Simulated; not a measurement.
# Mo3Pt: a listed cell, distorted in several ways, part 2 of 2

A set of self-consistent runs on Mo3Pt under further strains and shifts, swapped elements, distortions that keep the symmetry, to map its energy surface near the listed cell.

DFT PBEsol, scalar-relativistic, plane waves, PAW.

**5. A change within the space group**

Against the listed cell: strain xx, yy, zz, yz, xz, xy = -1.0, -1.0, -1.0, +0.0, +0.0, +0.0 %.

Contents of input.yaml:

```yaml
crystal:
  lattice:
    - [3.9331314445, 0.0, 0.0]
    - [0.0, 3.9331314445, 0.0]
    - [0.0, 0.0, 3.9331314445]
  atoms:
    - { symbol: Mo, position: [0.0, 0.5, 0.5] }
    - { symbol: Mo, position: [0.5, 0.0, 0.5] }
    - { symbol: Mo, position: [0.5, 0.5, 0.0] }
    - { symbol: Pt, position: [0.0, 0.0, 0.0] }
basis:
  ecutwfc: 420
kpoints:
  mp_grid: { grid: [10, 10, 10] }
hamiltonian:
  xc: pbesol
scf:
  occupations: { method: gaussian, width: 0.1 }
output:
  forces: true
  stress: true
  eigenvalues: true
```

Run with:

```
$ dft run input.yaml --threads 1 --pin off --max-ram 1331MiB --backend cpu --events-out ev --progress --plain --runs-dir out
```

What it wrote (excerpt; [...] marks lines left out):

```text
Warning: RAYON_NUM_THREADS=1 ignored (pool sized by the plan → 1); use --threads N
[...]
Pseudopotentials: kind: paw
Pseudopotential: Mo, paw, valence charge 14, recommended cutoff 420 eV (normal), Mo.paw
Pseudopotential: Pt, paw, valence charge 18, recommended cutoff 420 eV (normal), Pt.paw
Functional definition: PBEsol
[...]
Crystal: 4 atoms, lattice volume = 60.844 Å³
Basis set: ecut = 420 eV, 1213 PW (Γ), exchange–correlation on 54×54×54 points (8 copies of the dense FFT grid, shifted against one another)
Bands: 36, of which v1, the nominal top of the filled ones, is band 30 counted from 1 (29 counted from 0)
Symmetry: 48 space group operations
Space group: Pm-3m (ITA 221), of the structure as read, at distance tolerance 3.9e-5 Å
k-points: 56 of 1000
[...]
SCF iter   1: F=—  HF=-27076.683091 eV  |F-HF|=—  |Δ(HF+E_count)|=         —  Δρ=9.77e-3  dr2=3.98e-2  ethr=1.77e-3  ⟨swp⟩=4.9  Hψ=6629  notcnv=0
[...]
SCF iter   6: F=-27076.679477 eV  HF=-27076.679477 eV  |F-HF|=1.11e-8  |Δ(HF+E_count)|=   1.17e-7  Δρ=7.31e-6  dr2=2.54e-8  ethr=1.67e-10  ⟨swp⟩=6.2  Hψ=7086  notcnv=0
[...]
SCF converged after 6 iterations
Free energy (F): -27076.679477 eV
[...]
E sigma→0 (E₀):  -27076.672063 eV
Entropy (-TS):   -0.014827 eV (-3.707 meV/atom)
Fermi energy:    21.772410 eV
[...]
--- Forces (eV/Å), atoms counted from 1 ---
  atom   1  Mo     0.00000000     0.00000000    -0.00000000
  atom   2  Mo     0.00000000    -0.00000000    -0.00000000
  atom   3  Mo     0.00000000     0.00000000     0.00000000
  atom   4  Pt     0.00000000     0.00000000     0.00000000
[...]
--- Stress (GPa, compression-positive) ---
       -2.036571      -0.000000       0.000000
       -0.000000      -2.036571       0.000000
        0.000000       0.000000      -2.036571
  P = ⅓ Tr σ = -2.0366 GPa (-20.366 kbar)
--- Band table (eV; the first three rows and the last of 56) ---
[...]
```

It took 11 s on 1 thread of an x86-64 CPU, shared host; peak memory 0.41 GiB.

**6. A change within a subgroup**

What differs from the listed cell: strain xx, yy, zz, yz, xz, xy = +3.1, +3.1, +4.6, +0.0, +0.0, +0.0 %.

Changes to input.yaml since step 5:

```diff
@@ -2,5 +2,5 @@
   lattice:
-    - [3.9331314445, 0.0, 0.0]
-    - [0.0, 3.9331314445, 0.0]
-    - [0.0, 0.0, 3.9331314445]
+    - [4.0953494714, 0.0, 0.0]
+    - [0.0, 4.0953494714, 0.0]
+    - [0.0, 0.0, 4.1549592314]
   atoms:
```

Run with:

```
$ dft run input.yaml --threads 1 --pin off --max-ram 1331MiB --backend cpu --events-out ev --progress --plain --runs-dir out
```

What it wrote (excerpt; [...] marks lines left out):

```text
Warning: RAYON_NUM_THREADS=1 ignored (pool sized by the plan → 1); use --threads N
[...]
[... 4 set-up lines as earlier in the session ...]
[...]
Crystal: 4 atoms, lattice volume = 69.687 Å³
Basis set: ecut = 420 eV, 1357 PW (Γ), exchange–correlation on 60×60×60 points (8 copies of the dense FFT grid, shifted against one another)
Bands: 36, of which v1, the nominal top of the filled ones, is band 30 counted from 1 (29 counted from 0)
Symmetry: 16 space group operations
Space group: P4/mmm (ITA 123), of the structure as read, at distance tolerance 4.1e-5 Å
k-points: 126 of 1000
[...]
SCF iter   1: F=—  HF=-27075.696419 eV  |F-HF|=—  |Δ(HF+E_count)|=         —  Δρ=9.70e-3  dr2=3.98e-2  ethr=1.77e-3  ⟨swp⟩=4.9  Hψ=14650  notcnv=0
[...]
SCF iter   6: F=-27075.693744 eV  HF=-27075.693744 eV  |F-HF|=9.60e-9  |Δ(HF+E_count)|=   1.76e-7  Δρ=8.86e-6  dr2=4.05e-8  ethr=1.67e-10  ⟨swp⟩=6.5  Hψ=18158  notcnv=0
[...]
SCF converged after 6 iterations
Free energy (F): -27075.693744 eV
[...]
E sigma→0 (E₀):  -27075.685304 eV
Entropy (-TS):   -0.016880 eV (-4.220 meV/atom)
Fermi energy:    18.444441 eV
[...]
--- Forces (eV/Å), atoms counted from 1 ---
  atom   1  Mo     0.00000000     0.00000000     0.00000000
  atom   2  Mo    -0.00000000    -0.00000000     0.00000000
  atom   3  Mo     0.00000000     0.00000000     0.00000000
  atom   4  Pt     0.00000000    -0.00000000     0.00000000
[...]
--- Stress (GPa, compression-positive) ---
      -29.403689       0.000000       0.000000
        0.000000     -29.403689       0.000000
        0.000000       0.000000     -30.598503
  P = ⅓ Tr σ = -29.8020 GPa (-298.020 kbar)
--- Band table (eV; the first three rows and the last of 126) ---
[...]
```

Wall time 26 s (1 thread of an x86-64 CPU, shared host); peak memory 0.52 GiB.

**7. A change within the space group**

What differs from the listed cell: strain xx, yy, zz, yz, xz, xy = +4.2, +4.2, +4.2, +0.0, +0.0, +0.0 %.

Changes to input.yaml since step 6:

```diff
@@ -2,5 +2,5 @@
   lattice:
-    - [4.0953494714, 0.0, 0.0]
-    - [0.0, 4.0953494714, 0.0]
-    - [0.0, 0.0, 4.1549592314]
+    - [4.1404144499, 0.0, 0.0]
+    - [0.0, 4.1404144499, 0.0]
+    - [0.0, 0.0, 4.1404144499]
   atoms:
@@ -22 +22,5 @@
   eigenvalues: true
+  write_density: true
+  write_potential: true
+  elf: true
+  volumetric_format: npy
```

Run with:

```
$ dft run input.yaml --threads 1 --pin off --max-ram 1331MiB --backend cpu --events-out ev --progress --plain --runs-dir out
```

What it wrote (excerpt; [...] marks lines left out):

```text
Warning: RAYON_NUM_THREADS=1 ignored (pool sized by the plan → 1); use --threads N
[...]
[... 4 set-up lines as earlier in the session ...]
[...]
Crystal: 4 atoms, lattice volume = 70.979 Å³
Basis set: ecut = 420 eV, 1357 PW (Γ), exchange–correlation on 60×60×60 points (8 copies of the dense FFT grid, shifted against one another)
Bands: 36, of which v1, the nominal top of the filled ones, is band 30 counted from 1 (29 counted from 0)
[... 2 set-up lines as earlier in the session ...]
k-points: 56 of 1000
[...]
SCF iter   1: F=—  HF=-27075.448001 eV  |F-HF|=—  |Δ(HF+E_count)|=         —  Δρ=9.67e-3  dr2=3.76e-2  ethr=1.77e-3  ⟨swp⟩=4.8  Hψ=6482  notcnv=0
[...]
SCF iter   6: F=-27075.445578 eV  HF=-27075.445578 eV  |F-HF|=8.15e-9  |Δ(HF+E_count)|=   1.89e-7  Δρ=9.22e-6  dr2=4.25e-8  ethr=1.67e-10  ⟨swp⟩=9.9  Hψ=12593  notcnv=0
[...]
SCF converged after 6 iterations
Free energy (F): -27075.445578 eV
[...]
E sigma→0 (E₀):  -27075.436659 eV
Entropy (-TS):   -0.017838 eV (-4.460 meV/atom)
Fermi energy:    18.024739 eV
[...]
--- Forces (eV/Å), atoms counted from 1 ---
  atom   1  Mo     0.00000000     0.00000000     0.00000000
  atom   2  Mo     0.00000000    -0.00000000    -0.00000000
  atom   3  Mo     0.00000000     0.00000000     0.00000000
  atom   4  Pt     0.00000000     0.00000000    -0.00000000
[...]
--- Stress (GPa, compression-positive) ---
      -32.250684       0.000000       0.000000
        0.000000     -32.250684       0.000000
        0.000000       0.000000     -32.250684
  P = ⅓ Tr σ = -32.2507 GPa (-322.507 kbar)
--- Band table (eV; the first three rows and the last of 56) ---
[...]
```

It took 21 s on 1 thread of an x86-64 CPU, shared host; peak memory 0.41 GiB.

Density in a lattice plane of the grid's cell (edges 4.14 and 4.14 Å, at 0.000 of the third edge), which holds Mo and Pt.

Ten even steps from '0' (0.14 e/Å³) to '9' (12.01 e/Å³):
```
987421000000000000012478
765310000000000000001356
332100000000000000000123
111000000000000000000011
000000000000000000000000
000000000001110000000000
000000000112221100000000
000000001234443210000000
000000001345554310000000
000000002345554320000000
000000001345554310000000
000000001234443210000000
000000000112221100000000
000000000001110000000000
000000000000000000000000
111000000000000000000011
332100000000000000000123
765310000000000000001356
987421000000000000012478
997531000000000000013579
```
Columns run along the first of these edges and rows up along the second, over one cell in 24 and 20 even steps from the bottom left corner. Atoms in the plane (fractional): Mo at (0.50, 0.50), Pt at (0.00, 0.00).

ELF in the same plane.

Ten even steps from ' ' (0.15) to '@' (0.73):
```
@@@@@@%%**==::::::::::::::::::::::::::==**%%@@@@
@@%%%%##++--::::::::::......::::::::::--++##%%%%
####**++----::--::::..      ..::::--::----++**##
++++==----------..              ..----------==++
--::::::----::..        ..        ..::----::::::
::::::::--::..    ..--==++==--..    ..::--::::::
::::::::::..    ::++##%%@@%%##++::    ..::::::::
::::::::..    ::++%%@@@@@@@@@@%%++::    ..::::::
::::::..      --%%@@@@**++**@@@@%%--      ..::::
::::....    ..==%%@@%%++--++%%@@%%==..    ....::
::::::..      --%%@@@@**++**@@@@%%--      ..::::
::::::::..    ::++%%@@@@@@@@@@%%++::    ..::::::
::::::::::..    ::++##%%@@%%##++::    ..::::::::
::::::::--::..    ..--==++==--..    ..::--::::::
--::::::----::..        ..        ..::----::::::
++++==----------..              ..----------==++
####**++----::--::::..      ..::::--::----++**##
@@%%%%##++--::::::::::......::::::::::--++##%%%%
@@@@@@%%**==::::::::::::::::::::::::::==**%%@@@@
%%@@@@%%##==--::::::::::::::::::::::--==##%%@@@@
```
Columns run along the first of these edges and rows up along the second, over one cell in 24 and 20 even steps from the bottom left corner. Atoms in the plane (fractional): Mo at (0.50, 0.50), Pt at (0.00, 0.00).

Both are smooth fields of the valence electrons: close to the nuclei they are not physical.

**8. Results**

What follows sums up all 2 parts.

```
step                                                case  energy (meV/atom)  pressure (GPa)  largest force (eV/Å)  gap on the mesh (eV)
   3  substitution of an element, cell strained: Pt → Au                n/a           -22.3                  0.00                  0.00
   5                     a change within the space group               +0.0            -2.0                  0.00                  0.00
   6                          a change within a subgroup             +246.7           -29.8                  0.00                  0.00
   7                     a change within the space group             +308.9           -32.3                  0.00                  0.00
```

Energies are counted from step 5, with the smearing taken to zero. Other atoms or functionals have another zero of energy (n/a). A gap of 0.00 means none on the mesh at this level.

In words: The distorted cells of the listed formula and level show no gap on the mesh. Spin-orbit coupling is left out for Au, Pt.
